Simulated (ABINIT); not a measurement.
**BiTe in ABINIT: the effect of target pressure**

The system is BiTe.

```
Bi Te
1.0
     0.00000    3.23500    3.23500
     3.23500    0.00000    3.23500
     3.23500    3.23500    0.00000
Bi Te
1 1
Cartesian
  0.0000 0.0000 0.0000
  3.2350 3.2350 3.2350
```

Alike in all runs:

```yaml
Program: ABINIT 10.8.3 (patched build)
Task: relaxation of cell and atoms
Functional: PBEsol
Potentials_or_basis: JTH PAW PBE v2.0
Cutoff: 599 eV
k_mesh: 7 × 7 × 7
Occupations: fermi-dirac, width 0.05 eV
Spin: no spin polarisation
```

Each run relaxes the cell or the atoms first.

Problem. One run gave: relaxed volume 32.79 Å³/atom. Which target pressure did it use?
A. 10 GPa
B. 20 GPa
C. 0 GPa

Solution. C.

```csv
target pressure,relaxed volume (Å³/atom)
0 GPa,32.79
10 GPa,28.57
20 GPa,26.18
```

Caveats: the PAW data sets were made with another functional, which shifts forces and pressure a little; the volume moved by over 15 % (some runs).

Cost: 3 timed runs behind this (PBEsol cell relaxation; inputs of 2 atoms) took 3.3 to 4.8 min of wall time each, on one thread of Intel Xeon Platinum 8259CL (Skylake/Cascade Lake). Launch command: `abinit run.abi > log 2>&1`. The hosts were shared with other jobs, which can slow a run.
